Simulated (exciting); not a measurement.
# Al3Ag (Pm-3m) in exciting: reference runs

How does Al3Ag come out in PBEsol? The cell is run as given.

Program: exciting sodium. These are calculated values, not measurements. Logs are shortened: lines on timing, memory, paths and dates and some standing lists are left out, and cuts for length are marked.

**1. The structure**

Symmetry: Pm-3m, No. 221, cubic system. Conventional cell: a = 4.082 Å, b = 4.082 Å, c = 4.082 Å, α = 90.00°, β = 90.00°, γ = 90.00°. Ag (site symmetry m-3m) has 12 Al at 2.89 Å as nearest neighbours. Al (site symmetry 4/mmm) has 4 Ag at 2.89 Å and 8 Al at 2.89 Å as nearest neighbours.

The cell comes from a database or a generator and needn't be the stable form of this composition.

**2. Single point, PBEsol**

Contents of input.xml:

```xml
<input>
  <title>Al3Ag</title>
  <structure speciespath="./" tshift="false">
    <crystal scale="1">
      <basevect>7.712941744100 0.000000000000 0.000000000000</basevect>
      <basevect>0.000000000000 7.712941744100 0.000000000000</basevect>
      <basevect>0.000000000000 0.000000000000 7.712941744100</basevect>
    </crystal>
    <species speciesfile="Ag.xml" rmt="2.3">
      <atom coord="0.000000000000 0.000000000000 0.000000000000"/>
    </species>
    <species speciesfile="Al.xml" rmt="2">
      <atom coord="0.500000000000 0.500000000000 0.000000000000"/>
      <atom coord="0.500000000000 0.000000000000 0.500000000000"/>
      <atom coord="0.000000000000 0.500000000000 0.500000000000"/>
    </species>
  </structure>
  <groundstate do="fromscratch" ngridk="7 7 7" rgkmax="7.8" gmaxvr="14" lmaxapw="10" lmaxmat="10" lmaxvr="8" xctype="GGA_PBE_SOL" stype="Fermi Dirac" swidth="0.00183747" nempty="18" ValenceRelativity="iora*" epsengy="1e-05" epspot="1e-05" maxscl="60" tforce="true" outputlevel="normal"/>
</input>
```

Potentials or basis: all-electron LAPW+lo, shipped species files, valence relativity iora*.

Command:

```
OMP_NUM_THREADS=1 exciting_smp
```

INFO.OUT:

```text
================================================================================
EXCITING SODIUM started
[... 10 lines left out ...]

 Lattice vectors (cartesian) :
      7.7129417441      0.0000000000      0.0000000000
      0.0000000000      7.7129417441      0.0000000000
      0.0000000000      0.0000000000      7.7129417441

 Reciprocal lattice vectors (cartesian) :
      0.8146289076      0.0000000000      0.0000000000
      0.0000000000      0.8146289076      0.0000000000
      0.0000000000      0.0000000000      0.8146289076

 Unit cell volume                           :     458.8388191806
 Brillouin zone volume                      :       0.5406042450

 Species :    1 (Ag)
     parameters loaded from                 :    Ag.xml
     name                                   :    silver
     nuclear charge                         :     -47.00000000
     electronic charge                      :      47.00000000
     atomic mass                            :  196631.69970000
     muffin-tin radius                      :       2.30000000
     # of radial points in muffin-tin       :     400

     atomic positions (lattice) :
       1 :   0.00000000  0.00000000  0.00000000

 Species :    2 (Al)
     parameters loaded from                 :    Al.xml
     name                                   :    aluminium
     nuclear charge                         :     -13.00000000
     electronic charge                      :      13.00000000
     atomic mass                            :   49184.33493000
     muffin-tin radius                      :       2.00000000
     # of radial points in muffin-tin       :     300

     atomic positions (lattice) :
       1 :   0.50000000  0.50000000  0.00000000
       2 :   0.50000000  0.00000000  0.50000000
       3 :   0.00000000  0.50000000  0.50000000

 Total number of atoms per unit cell        :       4

 Spin treatment                             :    spin-unpolarised

 Number of Bravais lattice symmetries       :      48
 Number of crystal symmetries               :      48

 k-point grid                               :       7    7    7
 Total number of k-points                   :      20
 k-point set is reduced with crystal symmetries

 R^MT_min * |G+k|_max (rgkmax)              :       7.80000000
 Species with R^MT_min                      :       2 (Al)
 Maximum |G+k| for APW functions            :       3.90000000
 Maximum |G| for potential and density      :      14.00000000

 G-vector grid sizes                        :      36    36    36
 Total number of G-vectors                  :   21247

 Maximum angular momentum used for
     APW functions                          :      10
     computing H and O matrix elements      :      10
     potential and density                  :       8
     inner part of muffin-tin               :       2

 Total nuclear charge                       :     -86.00000000
 Total electronic charge                    :      86.00000000
 Total core charge                          :      40.00000000
 Total valence charge                       :      46.00000000

 Number of empty states                     :      18
 Total number of valence states             :      42

 Maximum Hamiltonian size                   :     508
 Maximum number of plane-waves              :     474
 Total number of local-orbitals             :      34

 Exchange-correlation type                  :      22
[... 23 lines left out ...]
+ SCF iteration number :    1                                                  +
++++++++++++++++++++++++++++++++++++++++++++++++++++++++++++++++++++++++++++++++
 Total energy                               :     -6017.71470698
 _______________________________________________________________
 Fermi energy                               :         0.29015361
 Kinetic energy                             :      6303.85184903
 Coulomb energy                             :    -12120.87921336
 Exchange energy                            :      -196.08615837
 Correlation energy                         :        -4.60118428

 DOS at Fermi energy (states/Ha/cell)       :        13.56096685

 Electron charges :
     core                                   :        40.00000000
     core leakage                           :         0.00415078
     valence                                :        46.00000000
     interstitial                           :         8.66776553
     charge in muffin-tin spheres :
                  atom     1    Ag          :        44.71898703
                  atom     2    Al          :        10.87108248
                  atom     3    Al          :        10.87108248
                  atom     4    Al          :        10.87108248
     total charge in muffin-tins            :        77.33223447
     total charge                           :        86.00000000

++++++++++++++++++++++++++++++++++++++++++++++++++++++++++++++++++++++++++++++++
+ SCF iteration number :    2                                                  +
++++++++++++++++++++++++++++++++++++++++++++++++++++++++++++++++++++++++++++++++
 Total energy                               :     -6043.41247905
 _______________________________________________________________
 Fermi energy                               :         0.28082407
 Kinetic energy                             :      6287.96768400
 Coulomb energy                             :    -12130.01721484
 Exchange energy                            :      -196.75232238
 Correlation energy                         :        -4.61062583

 DOS at Fermi energy (states/Ha/cell)       :        31.14367301

 Electron charges :
     core                                   :        40.00000000
     core leakage                           :         0.00412998
     valence                                :        46.00000000
     interstitial                           :         8.21159138
     charge in muffin-tin spheres :
                  atom     1    Ag          :        45.30770998
                  atom     2    Al          :        10.82689955
                  atom     3    Al          :        10.82689955
                  atom     4    Al          :        10.82689955
     total charge in muffin-tins            :        77.78840862
     total charge                           :        86.00000000
[... 409 lines left out ...]
++++++++++++++++++++++++++++++++++++++++++++++++++++++++++++++++++++++++++++++++
+ SCF iteration number :   16                                                  +
++++++++++++++++++++++++++++++++++++++++++++++++++++++++++++++++++++++++++++++++
 Total energy                               :     -6041.82974733
 _______________________________________________________________
 Fermi energy                               :         0.27663683
 Kinetic energy                             :      6288.26423291
 Coulomb energy                             :    -12128.77321583
 Exchange energy                            :      -196.71082546
 Correlation energy                         :        -4.60993895

 DOS at Fermi energy (states/Ha/cell)       :        30.16580197

 Electron charges :
     core                                   :        40.00000000
     core leakage                           :         0.00404675
     valence                                :        46.00000000
     interstitial                           :         8.21027005
     charge in muffin-tin spheres :
                  atom     1    Ag          :        45.27382101
                  atom     2    Al          :        10.83863631
                  atom     3    Al          :        10.83863631
                  atom     4    Al          :        10.83863631
     total charge in muffin-tins            :        77.78972995
     total charge                           :        86.00000000

 RMS change in effective potential (target) :  0.556720E-09  ( 0.100000E-04)
 Absolute change in total energy   (target) :  0.743657E-07  ( 0.100000E-04)
 Charge distance                   (target) :  0.459392E-10  ( 0.100000E-04)
 Abs. change in max-nonIBS-force   (target) :   0.00000      ( 0.500000E-04)

++++++++++++++++++++++++++++++++++++++++++++++++++++++++++++++++++++++++++++++++
| Convergency criteria checked for the last 2 iterations                       +
| Convergence targets achieved. Performing final SCF iteration                 +
++++++++++++++++++++++++++++++++++++++++++++++++++++++++++++++++++++++++++++++++
 Total energy                               :     -6041.82974742
 _______________________________________________________________
 Fermi energy                               :         0.27663683
 Kinetic energy                             :      6288.26423285
 Coulomb energy                             :    -12128.77321587
 Exchange energy                            :      -196.71082546
 Correlation energy                         :        -4.60993895

 DOS at Fermi energy (states/Ha/cell)       :        30.16580210

 Electron charges :
     core                                   :        40.00000000
     core leakage                           :         0.00404675
     valence                                :        46.00000000
     interstitial                           :         8.21027005
     charge in muffin-tin spheres :
                  atom     1    Ag          :        45.27382101
                  atom     2    Al          :        10.83863631
                  atom     3    Al          :        10.83863631
                  atom     4    Al          :        10.83863631
     total charge in muffin-tins            :        77.78972995
     total charge                           :        86.00000000

++++++++++++++++++++++++++++++++++++++++++++++++++++++++++++++++++++++++++++++++
+ Self-consistent loop stopped                                                 +
++++++++++++++++++++++++++++++++++++++++++++++++++++++++++++++++++++++++++++++++
 STATE.OUT is written

--------------------------------------------------------------------------------
- Writing atomic positions and forces                                          -
--------------------------------------------------------------------------------

 Atomic positions (lattice) :
 atom     1  Ag  :     0.00000000    0.00000000    0.00000000
 atom     2  Al  :     0.50000000    0.50000000    0.00000000
 atom     3  Al  :     0.50000000    0.00000000    0.50000000
 atom     4  Al  :     0.00000000    0.50000000    0.50000000

 Total atomic forces including IBS (cartesian) :
 atom     1  Ag  :     0.00000000    0.00000000   -0.00000000
 atom     2  Al  :    -0.00000000   -0.00000000    0.00000000
 atom     3  Al  :    -0.00000000   -0.00000000   -0.00000000
 atom     4  Al  :     0.00000000   -0.00000000    0.00000000

 Atomic force components including IBS (cartesian) :
 atom     1  Ag  :    -0.00000000    0.00000000   -0.00000000   HF force
                 :    -0.00000000   -0.00000000    0.00000000   core correction
                 :    -0.00000000   -0.00000000    0.00000000   IBS correction
 atom     2  Al  :     0.00000000   -0.00000000   -0.00000000   HF force
                 :     0.00000000   -0.00000000    0.00000000   core correction
                 :    -0.00000000    0.00000000    0.00000000   IBS correction
 atom     3  Al  :     0.00000000   -0.00000000    0.00000000   HF force
                 :     0.00000000    0.00000000   -0.00000000   core correction
                 :     0.00000000    0.00000000    0.00000000   IBS correction
 atom     4  Al  :     0.00000000    0.00000000   -0.00000000   HF force
                 :     0.00000000   -0.00000000   -0.00000000   core correction
                 :     0.00000000    0.00000000    0.00000000   IBS correction

********************************************************************************
[... 7 lines left out ...]
| EXCITING SODIUM stopped                                                      =
================================================================================
```

Wall time 3.2 min (1 thread of Intel Xeon Platinum 8259CL at 2.50GHz (Skylake/Cascade Lake), shared host); peak memory 0.2 GiB.

What came out:

```
Free energy                                       : -164406.5717 eV
Band gap on the k mesh                            : none (metal or under the smearing width)
All electrons inside the program's atomic spheres : Ag 45.27; Al 10.84 (radii Ag 2.3, Al 2.0 bohr)
```

Caveat: the log's total energy holds no entropy term; the free energy is that total less TS from the occupations.
